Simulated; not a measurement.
This script for a cohesive energy from free atoms of Sr3Zn and its free atoms with the DFT code, driven from Python holds a mistake.

The script, `cohesive_sr3zn.py`:
```python
"""Cohesive energy of Sr3Zn from free atoms."""

from collections import Counter
import warnings

import dft as az

PHASES = {
    "Sr3Zn": (
        [(5.479942, 0.0, 0.0), (0.0, 5.479942, 0.0), (0.0, 0.0, 5.479942)],
        [
            ("Sr", (0.5, 0.0, 0.5)),
            ("Sr", (0.5, 0.5, 0.0)),
            ("Sr", (0.0, 0.5, 0.5)),
            ("Zn", (0.0, 0.0, 0.0)),
        ],
    ),
}


def build(vectors, sites):
    crystal = az.Crystal(lattice=az.Lattice.of(vectors))
    for symbol, position in sites:
        crystal = crystal.atom(symbol, position)
    return crystal


def counts(outcome):
    return Counter(site.symbol for site in outcome.lattice.sites)

UNPAIRED = {"Sr": 0, "Zn": 0}  # unpaired electrons of the free atoms


def run_phase(name, crystal):
    calc = (
        crystal.calculation()
        .functional(az.Functional.R2SCAN)
        .basis(48 * az.Ry)
        .kpoints(spacing=0.14)
        .occupations("fd")
    )
    if name.endswith(" atom"):
        calc = calc.kpoints(1, 1, 1).occupations("fermi_dirac", width=0.01)
        if UNPAIRED[name.split()[0]]:
            calc = calc.spin("collinear")
        return calc.run(threads=1, pin="off")
    calc = calc.relax(force_tolerance=0.01, max_steps=30, cell=True)
    return calc.run(threads=1, pin="off")

warnings.simplefilter("ignore", az.DeckWarning)

phases = {name: build(*cell) for name, cell in PHASES.items()}
# a box with unlike edges lets an open shell break the spherical symmetry
for element, moment in UNPAIRED.items():
    phases[f"{element} atom"] = az.Lattice.orthorhombic(10.0, 10.5, 11.0).atom(element, (0.5, 0.5, 0.5), moment=moment or None)

done = {name: run_phase(name, crystal) for name, crystal in phases.items()}

print({element: round(done[f"{element} atom"].report["magnetization_mub"], 2) for element in UNPAIRED}, "muB on the free atoms")
solid = done["Sr3Zn"]
n = counts(solid)
binding = (sum(k * done[f"{e} atom"].report["energy_sigma0_ev"] for e, k in n.items()) - solid.report["energy_sigma0_ev"]) / sum(n.values())
print(f"cohesive energy {binding:.3f} eV/atom = {96.4853 * binding:.0f} kJ/mol of atoms (no zero-point energy)")
```

```console
$ python cohesive_sr3zn.py
Traceback (most recent call last):
  File "cohesive_sr3zn.py", line 57, in <module>
    done = {name: run_phase(name, crystal) for name, crystal in phases.items()}
                  ~~~~~~~~~^^^^^^^^^^^^^^^
  File "cohesive_sr3zn.py", line 40, in run_phase
    .occupations("fd")
     ~~~~~~~~~~~^^^^^^
  ...
dft.errors.InputError: .occupations('fd'): not one of fermi_dirac, gaussian, methfessel_paxton, cold, fixed, tetrahedron, tetrahedron_uncorrected, explicit  [scf.occupations.method]
$ echo $?
1
```
(Library frames cut from the traceback.)

What is wrong, and how is it mended?

The fault: the smearing's name isn't one that the program knows. Mended:

```diff
--- before
+++ after
@@ -39,3 +39,3 @@
         .kpoints(spacing=0.14)
-        .occupations("fd")
+        .occupations("cold", width=0.02)
     )
```

The mended script runs so:

`python cohesive_sr3zn.py` gives:
```text
{'Sr': 0.0, 'Zn': 0.0} muB on the free atoms
cohesive energy 1.555 eV/atom = 150 kJ/mol of atoms (no zero-point energy)
```

What to keep in mind:
- For the metals among these phases the mesh is modest: differences between phases can be off by up to 40 meV an atom.
- r2SCAN tends to overestimate the moments of itinerant magnets.
- The cells come from databases of deposited and of computed structures, and not all need be stable phases.
- Free atoms in a box carry small image and symmetry errors, and spin-orbit coupling is left out.
- Timing: 2.9 min on 1 thread of Arm Neoverse V2, with other jobs on the host, peak memory 2 GiB.
